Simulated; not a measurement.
# Ga₂H₂ (triplet): PBE, r2SCAN, PBE0, B3LYP, wB97M-V, B2PLYP over vertical spin and charge gaps, cc-pVTZ

How well do these functionals follow the top wave-function level for Ga₂H₂ (triplet) over vertical spin and charge gaps?

Program: an electronic-structure code, Gaussian basis. Level of theory: cc-pVTZ, all electrons in the functionals, frozen cores in the correlation of double hybrids and RPA. These are calculated values, not measurements.

The runs, in order: PBE, r2SCAN, PBE0, B3LYP, wB97M-V, B2PLYP, at charge 0, triplet; charge 0, singlet; charge 0, quintet; charge 1, doublet; charge 1, quartet.

16 further runs of the same task are left out: 10 for a known fault of the program, 6 set aside as unsound or not needed.

### 1 What is computed

The geometry is a PBE0/def2-TZVP stationary point (not a proven minimum). No spin-orbit coupling is included. The filled d shell of Ga may be among the frozen orbitals whatever the setting's name suggests; the logs give the count.

4 atoms, charge 0, spin multiplicity 3.

Atoms are counted from 1 here; the program's logs count them from 0.

Bond lengths: Ga1–Ga2 2.482 Å, Ga1–H3 1.564 Å, Ga1–H4 1.564 Å. Angles: Ga2–Ga1–H3 114.7°, Ga2–Ga1–H4 114.7°, H3–Ga1–H4 130.7°.

No dispersion term is added; wB97M-V holds VV10 nonlocal correlation. B3LYP takes the VWN-RPA correlation.

The geometry shown and the zero of energy belong to the point charge 0, triplet. The yardstick, UCCSDT(Q), and other wave-function levels (R restricted, U unrestricted, valence and pair active spaces) come from earlier runs.

### 2 PBE, charge 0, triplet

in.yaml

```yaml
crystal:
  periodic: [false, false, false]
  atoms:
    - {symbol: Ga, position_ang: [0.000000, 0.000000, -1.214166]}
    - {symbol: Ga, position_ang: [0.000000, 0.000000, 1.268134]}
    - {symbol: H, position_ang: [0.000000, 1.421600, -1.866566]}
    - {symbol: H, position_ang: [0.000000, -1.421600, -1.866566]}
basis:
  gaussian: {orbitals: cc-pVTZ}
magnetization: {spin_polarized: true, initial_magnetization: 2}
hamiltonian: {xc: {name: PBE}}
output: {orbitals: {seedname: orbitals}}
```

Launch:

```
> dft run in.yaml --threads 2 --pin off --events-out ev --progress --plain --max-ram 24576MiB --backend cuda --devices 0, --max-vram 18GiB
```

Standard output (excerpt; [...] marks lines left out):

```text
Functional definition: PBE
  name "PBE"
  cite "Perdew, Burke & Ernzerhof, Phys. Rev. Lett. 77, 3865 (1996) doi:10.1103/PhysRevLett.77.3865"
  parent pbe
[...]
846 factors; their error is unknown
[...]
mean field -104772.84429263 eV, -3850.3310101696 hartree, gradient 3.4e-5 eV, S^2 2.002610; 3 other end points of the search recorded, 0 dependent functions left out
reference -104772.84433447 eV, -3850.3310117071 hartree; 33, 31 occupied and 81, 83 virtual orbitals, 846 factors
Total energy: -104772.84433447 eV, -3850.3310117071 hartree
```

Wall time 7 s (1 × H100 (card shared with other runs) with 2 threads of AMD EPYC 7R13, shared host); peak host memory 0.78 GiB.

From the report: ⟨S²⟩ of the determinant 2.003 (pure triplet: 2.00).

### 3 PBE, charge 0, singlet

in.yaml, as its differences from that of step 2:

```diff
@@ -9,3 +9,3 @@
   gaussian: {orbitals: cc-pVTZ}
-magnetization: {spin_polarized: true, initial_magnetization: 2}
+magnetization: {spin_polarized: true, initial_magnetization: 0}
 hamiltonian: {xc: {name: PBE}}
```

Launch:

```
> dft run in.yaml --threads 1 --pin off --events-out ev --progress --plain --max-ram 4096MiB --backend cpu
```

Standard output (excerpt; [...] marks lines left out):

```text
Functional definition: PBE
  name "PBE"
  cite "Perdew, Burke & Ernzerhof, Phys. Rev. Lett. 77, 3865 (1996) doi:10.1103/PhysRevLett.77.3865"
  parent pbe
[...]
846 factors; their error is unknown
[...]
mean field -104772.99233135 eV, -3850.3364504924 hartree, gradient 1.2e-5 eV, S^2 0.511397; 12 other end points of the search recorded, 0 dependent functions left out
reference -104772.99237043 eV, -3850.3364519283 hartree; 32, 32 occupied and 82, 82 virtual orbitals, 846 factors
Total energy: -104772.99237043 eV, -3850.3364519283 hartree
```

Wall time 17 s (1 thread of AMD EPYC 7R13, shared host); peak memory 0.27 GiB.

From the report: ⟨S²⟩ of the determinant 0.511 (pure singlet: 0.00). The determinant is far from a pure spin state, so its energy mixes those of several spin states (harmless only where they are near-degenerate, as at dissociation).

From charge 0, triplet: -14.3 kJ/mol.

### 4 PBE, charge 0, quintet

in.yaml, as its differences from that of step 3:

```diff
@@ -9,3 +9,3 @@
   gaussian: {orbitals: cc-pVTZ}
-magnetization: {spin_polarized: true, initial_magnetization: 0}
+magnetization: {spin_polarized: true, initial_magnetization: 4}
 hamiltonian: {xc: {name: PBE}}
```

Launch:

```
> dft run in.yaml --threads 2 --pin off --events-out ev --progress --plain --max-ram 24576MiB --backend cuda --devices 0, --max-vram 18GiB
```

Standard output (excerpt; [...] marks lines left out):

```text
Functional definition: PBE
  name "PBE"
  cite "Perdew, Burke & Ernzerhof, Phys. Rev. Lett. 77, 3865 (1996) doi:10.1103/PhysRevLett.77.3865"
  parent pbe
[...]
846 factors; their error is unknown
[...]
mean field -104768.02107215 eV, -3850.1537600864 hartree, gradient 1.3e-6 eV, S^2 6.002589; 11 other end points of the search recorded, 0 dependent functions left out
reference -104768.02111355 eV, -3850.1537616077 hartree; 34, 30 occupied and 80, 84 virtual orbitals, 846 factors
Total energy: -104768.02111355 eV, -3850.1537616077 hartree
```

Run time: 6 s. Hardware: 1 × H100 (card shared with other runs) with 2 threads of AMD EPYC 7R13, shared host; peak host memory 0.78 GiB.

From the report: ⟨S²⟩ of the determinant 6.003 (pure quintet: 6.00).

From charge 0, triplet: +465.4 kJ/mol.

### 5 PBE, charge 1, doublet

in.yaml, as its differences from that of step 4:

```diff
@@ -9,3 +9,4 @@
   gaussian: {orbitals: cc-pVTZ}
-magnetization: {spin_polarized: true, initial_magnetization: 4}
+total_charge: 1
+magnetization: {spin_polarized: true, initial_magnetization: 1}
 hamiltonian: {xc: {name: PBE}}
```

Launched as before.

Standard output (excerpt; [...] marks lines left out):

```text
Functional definition: PBE
  name "PBE"
  cite "Perdew, Burke & Ernzerhof, Phys. Rev. Lett. 77, 3865 (1996) doi:10.1103/PhysRevLett.77.3865"
  parent pbe
[...]
846 factors; their error is unknown
[...]
mean field -104766.12281703 eV, -3850.0840004974 hartree, gradient 2.7e-5 eV, S^2 0.752576; 0 other end points of the search recorded, 0 dependent functions left out
reference -104766.12286290 eV, -3850.0840021830 hartree; 32, 31 occupied and 82, 83 virtual orbitals, 846 factors
Total energy: -104766.12286290 eV, -3850.0840021830 hartree
```

Wall time 4.3 s (1 × H100 (card shared with other runs) with 2 threads of AMD EPYC 7R13, shared host); peak host memory 0.77 GiB.

From the report: ⟨S²⟩ of the determinant 0.753 (pure doublet: 0.75).

From charge 0, triplet: +648.5 kJ/mol.

### 6 PBE, charge 1, quartet

in.yaml, as its differences from that of step 5:

```diff
@@ -10,3 +10,3 @@
 total_charge: 1
-magnetization: {spin_polarized: true, initial_magnetization: 1}
+magnetization: {spin_polarized: true, initial_magnetization: 3}
 hamiltonian: {xc: {name: PBE}}
```

Same command.

Standard output (excerpt; [...] marks lines left out):

```text
Functional definition: PBE
  name "PBE"
  cite "Perdew, Burke & Ernzerhof, Phys. Rev. Lett. 77, 3865 (1996) doi:10.1103/PhysRevLett.77.3865"
  parent pbe
[...]
846 factors; their error is unknown
[...]
mean field -104762.30773485 eV, -3849.9437988132 hartree, gradient 1.1e-5 eV, S^2 3.760414; 10 other end points of the search recorded, 0 dependent functions left out
reference -104762.30778212 eV, -3849.9438005501 hartree; 33, 30 occupied and 81, 84 virtual orbitals, 846 factors
Total energy: -104762.30778212 eV, -3849.9438005501 hartree
```

Run time: 6 s. Hardware: 1 × H100 (card shared with other runs) with 2 threads of AMD EPYC 7R13, shared host; peak host memory 0.78 GiB.

From the report: ⟨S²⟩ of the determinant 3.760 (pure quartet: 3.75).

From charge 0, triplet: +1016.6 kJ/mol.

### 7 r2SCAN, charge 0, triplet

in.yaml, as its differences from that of step 6:

```diff
@@ -9,5 +9,4 @@
   gaussian: {orbitals: cc-pVTZ}
-total_charge: 1
-magnetization: {spin_polarized: true, initial_magnetization: 3}
-hamiltonian: {xc: {name: PBE}}
-output: {orbitals: {seedname: orbitals}}
+magnetization: {spin_polarized: true, initial_magnetization: 2}
+hamiltonian: {xc: {name: r2SCAN}}
+output: {forces: true}
```

Same command.

Standard output:

```text
Functional definition: r2SCAN
  name "r2SCAN"
  cite "Furness, Kaplan, Ning, Perdew & Sun, J. Phys. Chem. Lett. 11, 8208 (2020) doi:10.1021/acs.jpclett.0c02405"
  cite "Furness, Kaplan, Ning, Perdew & Sun, J. Phys. Chem. Lett. 11, 9248 (2020) doi:10.1021/acs.jpclett.0c03077"
  parent r2scan
  parameter k0 = 0.174
  parameter k1 = 0.065
  parameter a1 = 4.9479
  exchange = r2scan_x(k0 = k0, k1 = k1, a1 = a1)
  correlation = r2scan_c
846 factors; their error is unknown
mean field evaluation 1: about -104786.4070 eV, gradient 1.9e1 eV
mean field evaluation 2: about -104784.1394 eV, gradient 2.4e1 eV
mean field evaluation 4: about -104788.1878 eV, gradient 2.0e0 eV
mean field evaluation 8: about -104788.2020 eV, gradient 3.7e-2 eV
mean field evaluation 16: about -104788.1889 eV, gradient 3.5e-5 eV
mean field -104788.18894406 eV, -3850.8949157087 hartree, gradient 3.5e-5 eV, S^2 2.007755; 3 other end points of the search recorded, 0 dependent functions left out
the calculation of the forces begins
reference -104788.18896116 eV, -3850.8949163371 hartree; 33, 31 occupied and 81, 83 virtual orbitals, 846 factors
Total energy: -104788.18896116 eV, -3850.8949163371 hartree
Atom 0 at     0.000000     0.000000    -1.214166 Å, force    -0.000000    -0.000000    -0.027551 eV/Å
Atom 1 at     0.000000     0.000000     1.268134 Å, force     0.000000     0.000000    -0.063398 eV/Å
Atom 2 at     0.000000     1.421600    -1.866566 Å, force     0.000000    -0.114902     0.045474 eV/Å
Atom 3 at     0.000000    -1.421600    -1.866566 Å, force     0.000000     0.114902     0.045474 eV/Å
Dipole moment:    -0.000000    -0.000000     0.233054 e Å
```

Run time: 7 s. Hardware: 1 × H100 (card shared with other runs) with 2 threads of AMD EPYC 7R13, shared host; peak host memory 0.8 GiB.

From the report: ⟨S²⟩ of the determinant 2.008 (pure triplet: 2.00).

### 8 r2SCAN, charge 0, singlet

in.yaml, as its differences from that of step 7:

```diff
@@ -9,4 +9,3 @@
   gaussian: {orbitals: cc-pVTZ}
-magnetization: {spin_polarized: true, initial_magnetization: 2}
+magnetization: {spin_polarized: true, initial_magnetization: 0}
 hamiltonian: {xc: {name: r2SCAN}}
-output: {forces: true}
```

Launch:

```
> dft run in.yaml --threads 1 --pin off --events-out ev --progress --plain --max-ram 4096MiB --backend cpu
```

Standard output (excerpt; [...] marks lines left out):

```text
Functional definition: r2SCAN
  name "r2SCAN"
  cite "Furness, Kaplan, Ning, Perdew & Sun, J. Phys. Chem. Lett. 11, 8208 (2020) doi:10.1021/acs.jpclett.0c02405"
  cite "Furness, Kaplan, Ning, Perdew & Sun, J. Phys. Chem. Lett. 11, 9248 (2020) doi:10.1021/acs.jpclett.0c03077"
  parent r2scan
[...]
846 factors; their error is unknown
[...]
mean field -104788.32083466 eV, -3850.8997625987 hartree, gradient 4.2e-5 eV, S^2 0.713776; 16 other end points of the search recorded, 0 dependent functions left out
reference -104788.32085238 eV, -3850.8997632499 hartree; 32, 32 occupied and 82, 82 virtual orbitals, 846 factors
Total energy: -104788.32085238 eV, -3850.8997632499 hartree
```

Run time: 52 s. Hardware: 1 thread of AMD EPYC 7R13, shared host; peak memory 0.33 GiB.

From the report: ⟨S²⟩ of the determinant 0.714 (pure singlet: 0.00). The determinant is far from a pure spin state, so its energy mixes those of several spin states (harmless only where they are near-degenerate, as at dissociation).

From charge 0, triplet: -12.7 kJ/mol.

### 9 r2SCAN, charge 0, quintet

in.yaml, as its differences from that of step 8:

```diff
@@ -9,3 +9,3 @@
   gaussian: {orbitals: cc-pVTZ}
-magnetization: {spin_polarized: true, initial_magnetization: 0}
+magnetization: {spin_polarized: true, initial_magnetization: 4}
 hamiltonian: {xc: {name: r2SCAN}}
```

Launch:

```
> dft run in.yaml --threads 2 --pin off --events-out ev --progress --plain --max-ram 24576MiB --backend cuda --devices 0, --max-vram 18GiB
```

Standard output (excerpt; [...] marks lines left out):

```text
Functional definition: r2SCAN
  name "r2SCAN"
  cite "Furness, Kaplan, Ning, Perdew & Sun, J. Phys. Chem. Lett. 11, 8208 (2020) doi:10.1021/acs.jpclett.0c02405"
  cite "Furness, Kaplan, Ning, Perdew & Sun, J. Phys. Chem. Lett. 11, 9248 (2020) doi:10.1021/acs.jpclett.0c03077"
  parent r2scan
[...]
846 factors; their error is unknown
[...]
mean field -104783.74786505 eV, -3850.7317090652 hartree, gradient 2.0e-5 eV, S^2 6.005909; 10 other end points of the search recorded, 0 dependent functions left out
reference -104783.74788171 eV, -3850.7317096775 hartree; 34, 30 occupied and 80, 84 virtual orbitals, 846 factors
Total energy: -104783.74788171 eV, -3850.7317096775 hartree
```

Run time: 5.5 s. Hardware: 1 × H100 (card shared with other runs) with 2 threads of AMD EPYC 7R13, shared host; peak host memory 0.82 GiB.

From the report: ⟨S²⟩ of the determinant 6.006 (pure quintet: 6.00).

From charge 0, triplet: +428.5 kJ/mol.

### 10 r2SCAN, charge 1, doublet

in.yaml, as its differences from that of step 9:

```diff
@@ -9,3 +9,4 @@
   gaussian: {orbitals: cc-pVTZ}
-magnetization: {spin_polarized: true, initial_magnetization: 4}
+total_charge: 1
+magnetization: {spin_polarized: true, initial_magnetization: 1}
 hamiltonian: {xc: {name: r2SCAN}}
```

The command is unchanged.

Standard output (excerpt; [...] marks lines left out):

```text
Functional definition: r2SCAN
  name "r2SCAN"
  cite "Furness, Kaplan, Ning, Perdew & Sun, J. Phys. Chem. Lett. 11, 8208 (2020) doi:10.1021/acs.jpclett.0c02405"
  cite "Furness, Kaplan, Ning, Perdew & Sun, J. Phys. Chem. Lett. 11, 9248 (2020) doi:10.1021/acs.jpclett.0c03077"
  parent r2scan
[...]
846 factors; their error is unknown
[...]
mean field -104781.35450936 eV, -3850.6437548658 hartree, gradient 6.3e-5 eV, S^2 0.758888; 0 other end points of the search recorded, 0 dependent functions left out
reference -104781.35452818 eV, -3850.6437555578 hartree; 32, 31 occupied and 82, 83 virtual orbitals, 846 factors
Total energy: -104781.35452818 eV, -3850.6437555578 hartree
```

Wall time 5.5 s (1 × H100 (card shared with other runs) with 2 threads of AMD EPYC 7R13, shared host); peak host memory 0.8 GiB.

From the report: ⟨S²⟩ of the determinant 0.759 (pure doublet: 0.75).

From charge 0, triplet: +659.4 kJ/mol.

### 11 r2SCAN, charge 1, quartet

in.yaml, as its differences from that of step 10:

```diff
@@ -10,3 +10,3 @@
 total_charge: 1
-magnetization: {spin_polarized: true, initial_magnetization: 1}
+magnetization: {spin_polarized: true, initial_magnetization: 3}
 hamiltonian: {xc: {name: r2SCAN}}
```

Same command.

Standard output (excerpt; [...] marks lines left out):

```text
Functional definition: r2SCAN
  name "r2SCAN"
  cite "Furness, Kaplan, Ning, Perdew & Sun, J. Phys. Chem. Lett. 11, 8208 (2020) doi:10.1021/acs.jpclett.0c02405"
  cite "Furness, Kaplan, Ning, Perdew & Sun, J. Phys. Chem. Lett. 11, 9248 (2020) doi:10.1021/acs.jpclett.0c03077"
  parent r2scan
[...]
846 factors; their error is unknown
[...]
mean field -104777.57599468 eV, -3850.5048970128 hartree, gradient 5.3e-5 eV, S^2 3.778118; 10 other end points of the search recorded, 0 dependent functions left out
reference -104777.57601339 eV, -3850.5048977002 hartree; 33, 30 occupied and 81, 84 virtual orbitals, 846 factors
Total energy: -104777.57601339 eV, -3850.5048977002 hartree
```

Wall time 7 s (1 × H100 (card shared with other runs) with 2 threads of AMD EPYC 7R13, shared host); peak host memory 0.83 GiB.

From the report: ⟨S²⟩ of the determinant 3.778 (pure quartet: 3.75).

From charge 0, triplet: +1024.0 kJ/mol.

### 12 PBE0, charge 0, triplet

in.yaml, as its differences from that of step 11:

```diff
@@ -9,4 +9,4 @@
   gaussian: {orbitals: cc-pVTZ}
-total_charge: 1
-magnetization: {spin_polarized: true, initial_magnetization: 3}
-hamiltonian: {xc: {name: r2SCAN}}
+magnetization: {spin_polarized: true, initial_magnetization: 2}
+hamiltonian: {xc: {name: PBE0}}
+output: {forces: true, orbitals: {seedname: orbitals}}
```

The command is unchanged.

Standard output:

```text
Functional definition: PBE0
  name "PBE0"
  cite "Adamo & Barone, J. Chem. Phys. 110, 6158 (1999) doi:10.1063/1.478522"
  cite "Perdew, Burke & Ernzerhof, Phys. Rev. Lett. 77, 3865 (1996) doi:10.1103/PhysRevLett.77.3865"
  parent pbe
  parameter a = 0.25
  parameter kappa = 0.804
  parameter beta = 0.06672455060314922
  exchange = (1 - a)*pbe_x(kappa = kappa, mu = beta*pi^2/3) + a*exact_x
  correlation = pbe_c(beta = beta)
727 factors; integrals over basis functions are off by at most 1.3e-3 eV
mean field evaluation 1: about -104773.7212 eV, gradient 1.5e1 eV
mean field evaluation 2: about -104773.7255 eV, gradient 1.4e1 eV
mean field evaluation 4: about -104775.0071 eV, gradient 9.5e-1 eV
mean field evaluation 8: about -104775.0225 eV, gradient 2.0e-2 eV
mean field evaluation 16: about -104775.0225 eV, gradient 3.4e-5 eV
mean field -104775.02252647 eV, -3850.4110587868 hartree, gradient 3.4e-5 eV, S^2 2.004816; 1 other end points of the search recorded, 0 dependent functions left out
the calculation of the forces begins
reference -104775.02255765 eV, -3850.4110599326 hartree; 33, 31 occupied and 81, 83 virtual orbitals, 727 factors
Total energy: -104775.02255765 eV, -3850.4110599326 hartree
Atom 0 at     0.000000     0.000000    -1.214166 Å, force     0.000000     0.000000    -0.063062 eV/Å
Atom 1 at     0.000000     0.000000     1.268134 Å, force    -0.000000    -0.000000     0.040464 eV/Å
Atom 2 at     0.000000     1.421600    -1.866566 Å, force    -0.000000    -0.021444     0.011299 eV/Å
Atom 3 at     0.000000    -1.421600    -1.866566 Å, force    -0.000000     0.021444     0.011299 eV/Å
Dipole moment:    -0.000000    -0.000000     0.224075 e Å
```

Run time: 6 s. Hardware: 1 × H100 (card shared with other runs) with 2 threads of AMD EPYC 7R13, shared host; peak host memory 0.78 GiB.

From the report: ⟨S²⟩ of the determinant 2.005 (pure triplet: 2.00).

### 13 PBE0, charge 0, singlet

in.yaml, as its differences from that of step 12:

```diff
@@ -9,4 +9,4 @@
   gaussian: {orbitals: cc-pVTZ}
-magnetization: {spin_polarized: true, initial_magnetization: 2}
+magnetization: {spin_polarized: true, initial_magnetization: 0}
 hamiltonian: {xc: {name: PBE0}}
-output: {forces: true, orbitals: {seedname: orbitals}}
+output: {orbitals: {seedname: orbitals}}
```

Launch:

```
> dft run in.yaml --threads 1 --pin off --events-out ev --progress --plain --max-ram 4096MiB --backend cpu
```

Standard output (excerpt; [...] marks lines left out):

```text
Functional definition: PBE0
  name "PBE0"
  cite "Adamo & Barone, J. Chem. Phys. 110, 6158 (1999) doi:10.1063/1.478522"
  cite "Perdew, Burke & Ernzerhof, Phys. Rev. Lett. 77, 3865 (1996) doi:10.1103/PhysRevLett.77.3865"
  parent pbe
[...]
727 factors; integrals over basis functions are off by at most 1.3e-3 eV
[...]
mean field -104775.19637955 eV, -3850.4174477697 hartree, gradient 2.1e-5 eV, S^2 0.525872; 6 other end points of the search recorded, 0 dependent functions left out
reference -104775.19640891 eV, -3850.4174488484 hartree; 32, 32 occupied and 82, 82 virtual orbitals, 727 factors
Total energy: -104775.19640891 eV, -3850.4174488484 hartree
```

Run time: 15 s. Hardware: 1 thread of AMD EPYC 7R13, shared host; peak memory 0.35 GiB.

From the report: ⟨S²⟩ of the determinant 0.526 (pure singlet: 0.00). The determinant is far from a pure spin state, so its energy mixes those of several spin states (harmless only where they are near-degenerate, as at dissociation).

From charge 0, triplet: -16.8 kJ/mol.

### 14 PBE0, charge 0, quintet

in.yaml, as its differences from that of step 13:

```diff
@@ -9,3 +9,3 @@
   gaussian: {orbitals: cc-pVTZ}
-magnetization: {spin_polarized: true, initial_magnetization: 0}
+magnetization: {spin_polarized: true, initial_magnetization: 4}
 hamiltonian: {xc: {name: PBE0}}
```

Launch:

```
> dft run in.yaml --threads 2 --pin off --events-out ev --progress --plain --max-ram 24576MiB --backend cuda --devices 0, --max-vram 18GiB
```

Standard output (excerpt; [...] marks lines left out):

```text
Functional definition: PBE0
  name "PBE0"
  cite "Adamo & Barone, J. Chem. Phys. 110, 6158 (1999) doi:10.1063/1.478522"
  cite "Perdew, Burke & Ernzerhof, Phys. Rev. Lett. 77, 3865 (1996) doi:10.1103/PhysRevLett.77.3865"
  parent pbe
[...]
727 factors; integrals over basis functions are off by at most 1.3e-3 eV
[...]
mean field -104770.39492748 eV, -3850.2409976607 hartree, gradient 1.9e-5 eV, S^2 6.003569; 3 other end points of the search recorded, 0 dependent functions left out
reference -104770.39495826 eV, -3850.2409987916 hartree; 34, 30 occupied and 80, 84 virtual orbitals, 727 factors
Total energy: -104770.39495826 eV, -3850.2409987916 hartree
```

Wall time 4.1 s (1 × H100 (card shared with other runs) with 2 threads of AMD EPYC 7R13, shared host); peak host memory 0.78 GiB.

From the report: ⟨S²⟩ of the determinant 6.004 (pure quintet: 6.00).

From charge 0, triplet: +446.5 kJ/mol.

### 15 PBE0, charge 1, doublet

in.yaml, as its differences from that of step 14:

```diff
@@ -9,3 +9,4 @@
   gaussian: {orbitals: cc-pVTZ}
-magnetization: {spin_polarized: true, initial_magnetization: 4}
+total_charge: 1
+magnetization: {spin_polarized: true, initial_magnetization: 1}
 hamiltonian: {xc: {name: PBE0}}
```

The command is unchanged.

Standard output (excerpt; [...] marks lines left out):

```text
Functional definition: PBE0
  name "PBE0"
  cite "Adamo & Barone, J. Chem. Phys. 110, 6158 (1999) doi:10.1063/1.478522"
  cite "Perdew, Burke & Ernzerhof, Phys. Rev. Lett. 77, 3865 (1996) doi:10.1103/PhysRevLett.77.3865"
  parent pbe
[...]
727 factors; integrals over basis functions are off by at most 1.3e-3 eV
[...]
mean field -104768.32700641 eV, -3850.1650029630 hartree, gradient 6.3e-5 eV, S^2 0.755780; 1 other end points of the search recorded, 0 dependent functions left out
reference -104768.32704057 eV, -3850.1650042183 hartree; 32, 31 occupied and 82, 83 virtual orbitals, 727 factors
Total energy: -104768.32704057 eV, -3850.1650042183 hartree
```

It took 5.5 s on 1 × H100 (card shared with other runs) with 2 threads of AMD EPYC 7R13, shared host; peak host memory 0.78 GiB.

From the report: ⟨S²⟩ of the determinant 0.756 (pure doublet: 0.75).

From charge 0, triplet: +646.0 kJ/mol.

(Continued in part 2 of 3.)
